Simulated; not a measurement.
# BeMoC4: what a guessed cell relaxes into, part 2 of 2

Where does this trial cell of BeMoC4 go when cell and atoms are let free?

DFT PBE, scalar-relativistic, plane waves, PAW.

**5. Spin check on a coarse mesh**

input.yaml

```yaml
crystal:
  lattice:
    - [0.0, 2.904917163, 2.904917163]
    - [2.904917163, 0.0, 2.904917163]
    - [2.904917163, 2.904917163, 0.0]
  atoms:
    - { symbol: Be, position: [0.75, 0.75, 0.75] }
    - { symbol: Mo, position: [0.5, 0.5, 0.5], spin: 1.0 }
    - { symbol: C, position: [0.0966728138, 0.0966728138, 0.0966728138] }
    - { symbol: C, position: [0.0966728138, 0.0966728138, 0.7099815587] }
    - { symbol: C, position: [0.0966728138, 0.7099815587, 0.0966728138] }
    - { symbol: C, position: [0.7099815587, 0.0966728138, 0.0966728138] }
basis:
  ecutwfc: 420
kpoints:
  mp_grid: { grid: [6, 6, 6] }
hamiltonian:
  xc: pbe
scf:
  occupations: { method: gaussian, width: 0.1 }
  lower_state_search: "off"
output:
  forces: true
  stress: true
  eigenvalues: true
  populations: true
magnetization:
  spin_polarized: true
```

Command:

```console
dft run input.yaml --threads 1 --pin off --max-ram 2560MiB --backend cpu --events-out ev --progress --plain --runs-dir out
```

The log of the run, cut to the lines that bear on the results:

```text
[...]
SCF converged after 15 iterations
Magnetization: -0.0000 μB (16.0000 up, 16.0000 down)
Absolute magnetization: 0.0000 μB (∫|ρ↑−ρ↓|, with the PAW one-centre terms)
Spin contamination: 0.0000 ħ² per cell (⟨S²⟩ above its minimum at these occupations)
[...]
        0.000000      -0.000000       0.115823
  P = ⅓ Tr σ = 0.1158 GPa (1.158 kbar)
--- Band table (eV; the first three rows and the last of 32) ---
[... band rows left out ...]
[...]
--- Löwdin populations: 6 sites ---
  site symbol       q [e]    m [muB]
     0     Be      0.5347    -0.0000
     1     Mo     13.7343    -0.0000
     2      C      4.3076     0.0000
     3      C      4.3076     0.0000
     4      C      4.3076     0.0000
     5      C      4.3076     0.0000
  spilling = 0.015647 (of n_electrons = 32.000000)
```

Run time: 3.2 s. Hardware: 1 thread of Intel Xeon 6975P-C (Granite Rapids), shared host; peak memory 0.39 GiB.

By site:

| atom | Löwdin electrons |
| --- | --- |
| Be1 | 0.53 |
| Mo2 | 13.73 |
| C3 | 4.31 |
| C4 | 4.31 |
| C5 | 4.31 |
| C6 | 4.31 |

The Löwdin counts miss 0.50 of the 32 electrons, which the atomic orbitals do not span, so they are no charges.

The same cell is solved with trial moments on Mo. The largest site moment that stays is 0.00 μB and the cell's total 0.00 μB. The workflow keeps spin only above 0.25 μB on a site, so the next run goes without spin.

**6. Final relaxation**

The end of the coarse run is made exact in the group found at a tolerance of 0.06 Å and reduced to its primitive cell.

input.yaml

```yaml
crystal:
  lattice:
    - [0.0, 2.904917163, 2.904917163]
    - [2.904917163, 0.0, 2.904917163]
    - [2.904917163, 2.904917163, 0.0]
  atoms:
    - { symbol: Be, position: [0.75, 0.75, 0.75] }
    - { symbol: Mo, position: [0.5, 0.5, 0.5] }
    - { symbol: C, position: [0.0966728138, 0.0966728138, 0.0966728138] }
    - { symbol: C, position: [0.0966728138, 0.0966728138, 0.7099815587] }
    - { symbol: C, position: [0.0966728138, 0.7099815587, 0.0966728138] }
    - { symbol: C, position: [0.7099815587, 0.0966728138, 0.0966728138] }
basis:
  ecutwfc: 420
kpoints:
  mp_grid: { grid: [12, 12, 12] }
hamiltonian:
  xc: pbe
scf:
  occupations: { method: gaussian, width: 0.1 }
output:
  forces: true
  stress: true
  eigenvalues: true
  write_density: true
  write_potential: true
  elf: true
  volumetric_format: npy
relax:
  adjacent_minimum: "off"
  f_tol: 0.01
  max_steps: 80
  cell: { stress_tol: 0.05 }
```

Command:

```console
dft run input.yaml --threads 1 --pin off --max-ram 2560MiB --backend cpu --events-out ev --progress --plain --runs-dir out
```

The log of the run:

```text
Warning: RAYON_NUM_THREADS=1 ignored (pool sized by the plan → 1); use --threads N
[... 10 set-up lines as earlier in the session ...]
Crystal: 6 atoms, lattice volume = 49.027 Å³
Basis set: ecut = 420 eV, 941 PW (Γ), exchange–correlation on 60×60×60 points (8 copies of the dense FFT grid, shifted against one another)
Bands: 22, of which v1, the nominal top of the filled ones, is band 16 counted from 1 (15 counted from 0)
[... 1 set-up line as earlier in the session ...]
Space group: F-43m (ITA 216), of the structure as read, at distance tolerance 3.7e-5 Å
k-points: 72 of 1728 (time reversal used)
[... 10 set-up lines as earlier in the session ...]
SCF iter   1: F=—  HF=-6040.605347 eV  |F-HF|=—  |Δ(HF+E_count)|=         —  Δρ=2.16e-2  dr2=1.93e-1  ethr=1.77e-3  ⟨swp⟩=5.4  Hψ=7589  notcnv=0
preconditioner: auto → Kerker (q_TF=auto, 2.541 Å⁻¹)  [metal: Δε(μ)=0.030 eV  Ē_g=9.951 eV  σ=0.100 eV  W_gap=0.16  n_scr=14 (ndim 8)  ℏωp=26.0 eV  f_vac=0.000  D(μ)=2.91/eV (n_scr^D=26)]
SCF iter   2: F=—  HF=-6040.575220 eV  |F-HF|=—  |Δ(HF+E_count)|=   3.01e-2  Δρ=1.07e-2  dr2=4.43e-2  ethr=6.03e-4  ⟨swp⟩=1.0  Hψ=2160  notcnv=0  defer=1
SCF iter   3: F=—  HF=-6040.566641 eV  |F-HF|=—  |Δ(HF+E_count)|=   8.58e-3  Δρ=1.14e-3  dr2=3.73e-4  ethr=1.39e-4  ⟨swp⟩=2.6  Hψ=2330  notcnv=0  defer=1
SCF iter   4: F=—  HF=-6040.566651 eV  |F-HF|=—  |Δ(HF+E_count)|=   1.01e-5  Δρ=1.90e-4  dr2=1.78e-5  ethr=1.16e-6  ⟨swp⟩=2.0  Hψ=2386  notcnv=0  defer=1
SCF iter   5: F=—  HF=-6040.566662 eV  |F-HF|=—  |Δ(HF+E_count)|=   1.04e-5  Δρ=3.04e-5  dr2=3.45e-7  ethr=5.57e-8  ⟨swp⟩=2.5  Hψ=2226  notcnv=0  defer=11
SCF iter   6: F=-6040.566662 eV  HF=-6040.566662 eV  |F-HF|=1.22e-10  |Δ(HF+E_count)|=   5.40e-9  Δρ=6.35e-6  dr2=1.09e-8  ethr=3.13e-10  ⟨swp⟩=13.0  Hψ=10635  notcnv=0
SCF 1 converged in 6 iterations: F = -6040.566662 eV  dr2 = 1.09e-8
relax step   1: F+E_penalty+E_count = -6040.56666165 eV  Δ(F+E_penalty+E_count) = +0.000e0 eV  max|allowed force component| = 6.349e-2 eV/Å  Δτ_max = 0.0000 Å  P = -0.182 GPa  Ω = 49.027 Å³  (6 SCF iters, dr2 threshold 1.00e-7 eV, accepted)
Crystal: 6 atoms, lattice volume = 49.092 Å³
[... 2 set-up lines as earlier in the session ...]
iter 1 solved again at ethr=2.12e-7 eV; its pass at ethr=3.10e-3 eV (dr2=6.78e-5 eV) is discarded
SCF iter   1: F=—  HF=-6040.566799 eV  |F-HF|=—  |Δ(HF+E_count)|=         —  Δρ=3.26e-4  dr2=7.74e-5  ethr=2.12e-7  ⟨swp⟩=2.7  Hψ=9012  notcnv=0
preconditioner: auto → Kerker (q_TF=auto, 2.540 Å⁻¹)  [metal: Δε(μ)=0.013 eV  Ē_g=9.910 eV  σ=0.100 eV  W_gap=0.07  n_scr=14 (ndim 8)  ℏωp=26.0 eV  f_vac=0.000  D(μ)=2.89/eV (n_scr^D=26)]
SCF iter   2: F=—  HF=-6040.566795 eV  |F-HF|=—  |Δ(HF+E_count)|=   3.30e-6  Δρ=1.76e-4  dr2=2.37e-5  ethr=2.12e-7  ⟨swp⟩=1.0  Hψ=1584  notcnv=0
iter 3 did not close the SCF: its close was put off for the readings that it lacked (scf_convergence_deferred on its scf_iter line)
SCF iter   3: F=-6040.566789 eV  HF=-6040.566789 eV  |F-HF|=3.32e-8  |Δ(HF+E_count)|=   6.74e-6  Δρ=1.33e-5  dr2=9.12e-8  ethr=7.42e-8  ⟨swp⟩=2.2  Hψ=2318  notcnv=0
iter 4 did not close the SCF: its close was put off for the readings that it lacked (scf_convergence_deferred on its scf_iter line)
SCF iter   4: F=-6040.566789 eV  HF=-6040.566789 eV  |F-HF|=2.43e-9  |Δ(HF+E_count)|=   2.98e-9  Δρ=3.39e-6  dr2=5.21e-9  ethr=2.85e-10  ⟨swp⟩=2.0  Hψ=2417  notcnv=0
iter 5 did not close the SCF: its close was put off for the readings that it lacked (scf_convergence_deferred on its scf_iter line)
SCF iter   5: F=-6040.566789 eV  HF=-6040.566789 eV  |F-HF|=3.64e-11  |Δ(HF+E_count)|=  8.37e-10  Δρ=6.47e-7  dr2=2.10e-10  ethr=1.63e-11  ⟨swp⟩=2.2  Hψ=2315  notcnv=0
SCF iter   6: F=-6040.566789 eV  HF=-6040.566789 eV  |F-HF|=5.46e-12  |Δ(HF+E_count)|=  7.28e-12  Δρ=1.45e-7  dr2=1.30e-11  ethr=1.00e-12  ⟨swp⟩=4.3  Hψ=7266  notcnv=0
SCF 2 converged in 6 iterations: F = -6040.566789 eV  dr2 = 1.30e-11
relax step   2: F+E_penalty+E_count = -6040.56678858 eV  Δ(F+E_penalty+E_count) = -1.269e-4 eV  max|allowed force component| = 4.018e-2 eV/Å  Δτ_max = 0.0011 Å  P = -0.320 GPa  Ω = 49.092 Å³  energy of the carried Pulay correction = -1.809e-4 eV  (6 SCF iters, dr2 threshold 2.52e-7 eV, accepted)
Crystal: 6 atoms, lattice volume = 49.071 Å³
iter 1 solved again at ethr=1.11e-6 eV; its pass at ethr=3.10e-3 eV (dr2=3.55e-4 eV) is discarded
SCF iter   1: F=—  HF=-6040.567130 eV  |F-HF|=—  |Δ(HF+E_count)|=         —  Δρ=6.56e-4  dr2=3.75e-4  ethr=1.11e-6  ⟨swp⟩=1.1  Hψ=7807  notcnv=0
preconditioner: auto → Kerker (q_TF=auto, 2.541 Å⁻¹)  [metal: Δε(μ)=0.010 eV  Ē_g=9.922 eV  σ=0.100 eV  W_gap=0.06  n_scr=14 (ndim 8)  ℏωp=26.0 eV  f_vac=0.000  D(μ)=2.89/eV (n_scr^D=26)]
SCF iter   2: F=—  HF=-6040.567077 eV  |F-HF|=—  |Δ(HF+E_count)|=   5.31e-5  Δρ=3.51e-4  dr2=1.13e-4  ethr=1.11e-6  ⟨swp⟩=1.0  Hψ=1584  notcnv=0
SCF iter   3: F=—  HF=-6040.567057 eV  |F-HF|=—  |Δ(HF+E_count)|=   2.00e-5  Δρ=2.97e-5  dr2=6.17e-7  ethr=3.54e-7  ⟨swp⟩=2.5  Hψ=2357  notcnv=0
iter 4 did not close the SCF: its close was put off for the readings that it lacked (scf_convergence_deferred on its scf_iter line)
SCF iter   4: F=-6040.567057 eV  HF=-6040.567057 eV  |F-HF|=8.79e-10  |Δ(HF+E_count)|=   1.01e-7  Δρ=7.83e-6  dr2=1.53e-8  ethr=1.93e-9  ⟨swp⟩=2.0  Hψ=2352  notcnv=0
iter 5 did not close the SCF: its close was put off for the readings that it lacked (scf_convergence_deferred on its scf_iter line)
SCF iter   5: F=-6040.567057 eV  HF=-6040.567057 eV  |F-HF|=4.55e-10  |Δ(HF+E_count)|=  4.40e-10  Δρ=1.49e-6  dr2=1.27e-9  ethr=4.78e-11  ⟨swp⟩=2.4  Hψ=2559  notcnv=0
SCF iter   6: F=-6040.567057 eV  HF=-6040.567057 eV  |F-HF|=2.09e-11  |Δ(HF+E_count)|=  1.14e-10  Δρ=2.81e-7  dr2=5.17e-11  ethr=3.98e-12  ⟨swp⟩=4.7  Hψ=7926  notcnv=0
SCF 3 converged in 6 iterations: F = -6040.567057 eV  dr2 = 5.17e-11
relax step   3: F+E_penalty+E_count = -6040.56705734 eV  Δ(F+E_penalty+E_count) = -2.688e-4 eV  max|allowed force component| = 2.073e-3 eV/Å  Δτ_max = 0.0013 Å  P = -0.045 GPa  Ω = 49.071 Å³  energy of the carried Pulay correction = -1.230e-4 eV  (6 SCF iters, dr2 threshold 2.56e-7 eV, accepted)
[... 1 set-up line as earlier in the session ...]
iter 1 solved again at ethr=8.94e-7 eV; its pass at ethr=3.10e-3 eV (dr2=2.86e-4 eV) is discarded
SCF iter   1: F=—  HF=-6040.567199 eV  |F-HF|=—  |Δ(HF+E_count)|=         —  Δρ=6.39e-6  dr2=5.01e-9  ethr=8.94e-7  ⟨swp⟩=2.8  Hψ=11173  notcnv=0
eigensolver tolerance schedule: the retry pair's looser diagonalisation over-reported the residual by 57101.89 of it (diagonalisation noise at an unbounded share of the residual, at the tolerance the schedule requests for it); recorded, not acted on — ethr = c·dr2/N_el stays at c = 1.0e-1
preconditioner: auto → Kerker (q_TF=auto, 2.541 Å⁻¹)  [metal: Δε(μ)=0.012 eV  Ē_g=9.918 eV  σ=0.100 eV  W_gap=0.07  n_scr=14 (ndim 8)  ℏωp=26.0 eV  f_vac=0.000  D(μ)=2.88/eV (n_scr^D=26)]
SCF iter   2: F=—  HF=-6040.567209 eV  |F-HF|=—  |Δ(HF+E_count)|=   1.01e-5  Δρ=3.20e-6  dr2=9.02e-10  ethr=1.57e-11  ⟨swp⟩=3.7  Hψ=3702  notcnv=0
SCF iter   3: F=—  HF=-6040.567209 eV  |F-HF|=—  |Δ(HF+E_count)|=   1.01e-9  Δρ=1.52e-6  dr2=2.33e-10  ethr=2.82e-12  ⟨swp⟩=1.6  Hψ=2038  notcnv=0
iter 4 did not close the SCF: its close was put off for the readings that it lacked (scf_convergence_deferred on its scf_iter line)
SCF iter   4: F=-6040.567209 eV  HF=-6040.567209 eV  |F-HF|=5.46e-12  |Δ(HF+E_count)|=  2.80e-10  Δρ=1.51e-7  dr2=1.21e-11  ethr=1.00e-12  ⟨swp⟩=2.4  Hψ=2402  notcnv=0
iter 5 did not close the SCF: its close was put off for the readings that it lacked (scf_convergence_deferred on its scf_iter line)
SCF iter   5: F=-6040.567209 eV  HF=-6040.567209 eV  |F-HF|=0.00e0  |Δ(HF+E_count)|=    0.00e0  Δρ=7.38e-8  dr2=2.73e-12  ethr=1.00e-12  ⟨swp⟩=1.0  Hψ=1584  notcnv=0
iter 6 did not close the SCF: its close was put off for the readings that it lacked (scf_convergence_deferred on its scf_iter line)
SCF iter   6: F=-6040.567209 eV  HF=-6040.567209 eV  |F-HF|=9.09e-13  |Δ(HF+E_count)|=  2.73e-12  Δρ=2.04e-8  dr2=1.79e-13  ethr=1.00e-12  ⟨swp⟩=1.0  Hψ=1584  notcnv=0
iter 7 did not close the SCF: its close was put off for the readings that it lacked (scf_convergence_deferred on its scf_iter line)
SCF iter   7: F=-6040.567209 eV  HF=-6040.567209 eV  |F-HF|=9.09e-13  |Δ(HF+E_count)|=    0.00e0  Δρ=6.08e-9  dr2=1.64e-14  ethr=1.00e-12  ⟨swp⟩=1.0  Hψ=1584  notcnv=0
SCF iter   8: F=-6040.567209 eV  HF=-6040.567209 eV  |F-HF|=1.82e-12  |Δ(HF+E_count)|=    0.00e0  Δρ=1.12e-9  dr2=5.13e-16  ethr=1.00e-12  ⟨swp⟩=2.7  Hψ=4733  notcnv=0
SCF 4 converged in 8 iterations: F = -6040.567209 eV  dr2 = 5.13e-16
relax step   4: F+E_penalty+E_count = -6040.56720941 eV  Δ(F+E_penalty+E_count) = -1.521e-4 eV  max|allowed force component| = 2.040e-3 eV/Å  Δτ_max = 0.0000 Å  P = -0.042 GPa  Ω = 49.071 Å³  stress off target by 4.24e-2 GPa  SCF on the basis re-selected at this cell (its energy is not comparable with the rows above)  (8 SCF iters)
basis re-selected at this cell: Δ(F+E_penalty+E_count) = -1.521e-4 eV, ΔP = +0.003 GPa vs the last step (what re-selecting the basis moved, of the pressure what is left beyond the Pulay correction that the steps carried, after the strain that the cell walked since its last selection, with what the two solves' SCF thresholds leave and, on support functions, any second-order correction that the steps lacked; it is no measure of the basis error at this ecutwfc). This SCF's stress stands 4.24e-2 GPa from its target on what of the cell is left free (relax.cell.stress_tol is 5.00e-2 GPa) and its largest allowed force component is 2.04e-3 eV/Å (relax.f_tol is 1.00e-2 eV/Å): within both
SCF converged after 8 iterations
Free energy (F): -6040.567209 eV
Harris-Foulkes:  -6040.567209 eV  (|F-HF|=1.82e-12)
Internal energy: -6040.552791 eV  (E = F + TS)
E sigma→0 (E₀):  -6040.560000 eV
Entropy (-TS):   -0.014418 eV (-2.403 meV/atom)
Fermi energy:    14.676184 eV
--- Per-component energies (eV) ---
  E_band       = -40.368372
  E_kinetic    = 811.503225
  E_local      = -1297.590475  (includes V_loc(G=0)·N_el)
  E_nonlocal   = 256.723150
  E_hartree    = 421.659378
  E_xc         = -394.295025
  E_vxc        = -486.665453  (∫ρ·V_xc dr)
  E_paw        = -3654.358537  (= ΣΔE_a)
  E_vpaw       = -167.657636  (= ΣTr[D̂ρ^β])
  E_aug_tail   = 0.000061  (compensation charges beyond the density's cutoff)
  E_ewald      = -2184.194568
  E_smearing   = -0.014418  (= −TS)
  E_closure    = 0.000000  (closes the sum)
  Σ components = -6040.567209   (vs F -6040.567209, Δ=0.00e0)
--- Forces (eV/Å), atoms counted from 1 ---
  atom   1  Be     0.00000000     0.00000000     0.00000000
  atom   2  Mo     0.00000000    -0.00000000    -0.00000000
  atom   3  C     -0.00203952    -0.00203952    -0.00203952
  atom   4  C      0.00203952     0.00203952    -0.00203952
  atom   5  C      0.00203952    -0.00203952     0.00203952
  atom   6  C     -0.00203952     0.00203952     0.00203952
  max |Σ_I F_I| component: 1.97e-16 eV/Å
--- Stress (GPa, compression-positive) ---
       -0.042416       0.000000       0.000000
        0.000000      -0.042416      -0.000000
        0.000000      -0.000000      -0.042416
  P = ⅓ Tr σ = -0.0424 GPa (-0.424 kbar)
--- Band table (eV; the first three rows and the last of 72) ---
  k-point 0: bands = ["-46.9616", "-21.0571", "-21.0571", "-21.0571", "-6.8699", "4.7077", "4.8453", "4.8453", "4.8453", "8.4510", "8.4510", "8.4510", "8.7991", "8.7991", "15.3339", "16.3958", "16.3958", "16.3958", "18.3463", "18.3463", "19.8170", "19.8170"]
  k-point 1: bands = ["-46.9615", "-21.0600", "-21.0574", "-21.0574", "-6.8451", "4.0215", "4.7488", "4.7488", "5.4439", "8.5329", "8.5329", "8.6214", "8.9734", "8.9734", "15.5125", "16.0864", "16.2503", "16.2503", "18.0876", "18.0876", "19.9761", "20.0184"]
  k-point 2: bands = ["-46.9612", "-21.0681", "-21.0585", "-21.0585", "-6.7761", "3.2791", "4.5159", "4.5159", "5.9412", "8.7474", "8.7474", "9.1143", "9.4587", "9.4587", "15.3876", "15.8068", "15.8068", "16.0242", "17.5860", "17.5860", "20.1584", "20.3783"]
  k-point 71: bands = ["-46.9595", "-21.0848", "-21.0834", "-21.0744", "-6.4657", "2.6958", "3.0523", "3.1430", "8.2350", "8.8775", "9.1839", "10.5238", "10.8312", "13.5313", "13.7120", "14.4442", "14.6541", "16.0555", "16.6837", "17.7699", "18.2291", "18.7044"]
--- Relaxed structure (3 steps of the walk, 3 accepted, 1 SCFs on fresh bases) ---
  F+E_penalty+E_count = -6040.56720941 eV   max|allowed force component| = 2.040e-3 eV/Å   (the final SCF, on the basis selected at the relaxed cell)
  cell:  # Å, volume = 49.0711 Å³
    - [-2.4203017156253997e-34, 2.905797359076489, 2.905797359076489]
    - [2.905797359076489, 5.8724162679121675e-33, 2.905797359076489]
    - [2.905797359076489, 2.905797359076489, 1.4267041692107656e-33]
  atoms:
    - { symbol: Be, position: [0.75, 0.75, 0.75] }
    - { symbol: Mo, position: [0.5, 0.5, 0.5] }
    - { symbol: C, position: [0.09643269911410639, 0.09643269911410639, 0.09643269911410639] }
    - { symbol: C, position: [0.09643269911410639, 0.09643269911410639, 0.7107019026576809] }
    - { symbol: C, position: [0.0964326991141064, 0.7107019026576809, 0.0964326991141064] }
    - { symbol: C, position: [0.7107019026576809, 0.0964326991141064, 0.0964326991141064] }
```

Wall time 16 s (1 thread of Intel Xeon 6975P-C (Granite Rapids), shared host); peak memory 0.47 GiB.

Relaxation path:

```
step  E - E(step 1) (eV/cell)  largest force component (eV/Å)  pressure (GPa)  volume (Å³)
   1                   0.0000                          0.0635           -0.18        49.03
   2                  -0.0001                          0.0402           -0.32        49.09
   3                  -0.0004                          0.0021           -0.05        49.07
   4                  -0.0005                          0.0020           -0.04        49.07
```

Step 1 is the start. Step 4 repeats the geometry before it on a plane-wave basis chosen anew for that cell, so its energy need not be comparable with the rows above.

Lengths and angles in the start's conventional setting:

|  | before | after | change |
| --- | --- | --- | --- |
| a (Å) | 5.810 | 5.812 | 0.0 % |
| b (Å) | 5.810 | 5.812 | 0.0 % |
| c (Å) | 5.810 | 5.812 | 0.0 % |
| volume (Å³/atom) | 8.17 | 8.18 | +0.1 % |
| shortest distance (Å) | 1.589 | 1.585 | -0.2 % |
| space group (0.01 Å) | F-43m | F-43m | same |

Forces and stress were held to the start's 24 operations: a distortion of lower symmetry was not tested.

The maps below are laid out on this run's own conventional cell (a, b, c = 5.812, 5.812, 5.812 Å).

Density in a lattice plane of the grid's cell (edges 5.81 and 5.81 Å, at 0.096 of the third edge), which holds C.

Values in e/Å³, 12 rows by 12 columns:
```
1.25 1.63 1.57 0.53 0.32 1.24 2.31 1.30 0.36 0.26 0.37 0.61
0.88 1.57 1.18 0.37 0.21 0.32 0.40 0.36 0.26 0.21 0.23 0.37
0.38 0.53 0.37 0.23 0.37 0.53 0.38 0.26 0.21 0.20 0.21 0.26
0.40 0.32 0.21 0.37 1.18 1.57 0.88 0.37 0.23 0.21 0.26 0.36
2.31 1.24 0.32 0.53 1.57 1.63 1.26 0.61 0.37 0.26 0.36 1.30
4.02 2.31 0.40 0.38 0.88 1.25 1.28 1.26 0.88 0.38 0.40 2.31
2.31 1.30 0.36 0.26 0.37 0.61 1.25 1.63 1.57 0.53 0.32 1.24
0.40 0.36 0.26 0.21 0.23 0.37 0.88 1.57 1.18 0.37 0.21 0.32
0.38 0.26 0.21 0.20 0.21 0.26 0.38 0.53 0.37 0.23 0.37 0.53
0.88 0.37 0.23 0.21 0.26 0.36 0.40 0.32 0.21 0.37 1.18 1.57
1.26 0.61 0.37 0.26 0.36 1.30 2.31 1.24 0.32 0.53 1.57 1.63
1.28 1.26 0.88 0.38 0.40 2.31 4.02 2.31 0.40 0.38 0.88 1.25
```
Columns run along the first of these edges and rows up along the second, over one cell in 12 and 12 even steps from the bottom left corner. Atoms in the plane (fractional): C at (0.40, 0.60), C at (0.90, 0.10), C at (0.10, 0.90), C at (0.60, 0.40).

ELF in the same plane.

Ten even steps from '0' (0.05) to '9' (0.85):
```
742389721478877422345556
620179831256665433222345
765699621112223444322235
799997311221112444322235
567763136776532333333323
112211379999753222344421
221112699656753222344432
665213897102654322233456
887312798324765554322477
777412578767876787521477
877422345556742389721478
665433222345620179831256
223444322235765699621112
112444322235799997311221
532333333323567763136776
753222344421112211379999
753222344432221112699656
654322233456665213897102
765554322477887312798324
876787521477777412578767
```
Columns run along the first of these edges and rows up along the second, over one cell in 24 and 20 even steps from the bottom left corner. Atoms in the plane (fractional): C at (0.40, 0.60), C at (0.90, 0.10), C at (0.10, 0.90), C at (0.60, 0.40).

Both are smooth fields of the valence electrons: close to the nuclei they are not physical.

Outside the cores ELF peaks at 0.87 beside C, off the lines to its neighbours, 0.7 Å from C; 0.78 on the C–C line, 0.8 Å from C; 0.61 on the Be–Mo line, 0.8 Å from Be.

**7. What came out**

This closing draws on all 2 parts. Changes of volume or cell count from the first structure of part 1.

| quantity | value |
| --- | --- |
| symmetry at the end (tolerance 0.05 Å) | space group F-43m (No. 216) |
| conventional cell | a = 5.812 Å, b = 5.812 Å, c = 5.812 Å, α = 90.00°, β = 90.00°, γ = 90.00° |
| volume | 8.18 Å³/atom |
| energy over the elements | +2.00 eV/atom |
| gap on the mesh | none (metal) |

The space group F-43m (No. 216) is kept, and the volume per atom shrinks by 34.8 % from the first guess. The formation energy is positive, so the separate elements lie lower. No finished test with a distortion of lower symmetry is shown, so the end may be a saddle point. Other magnetic orders were not searched.
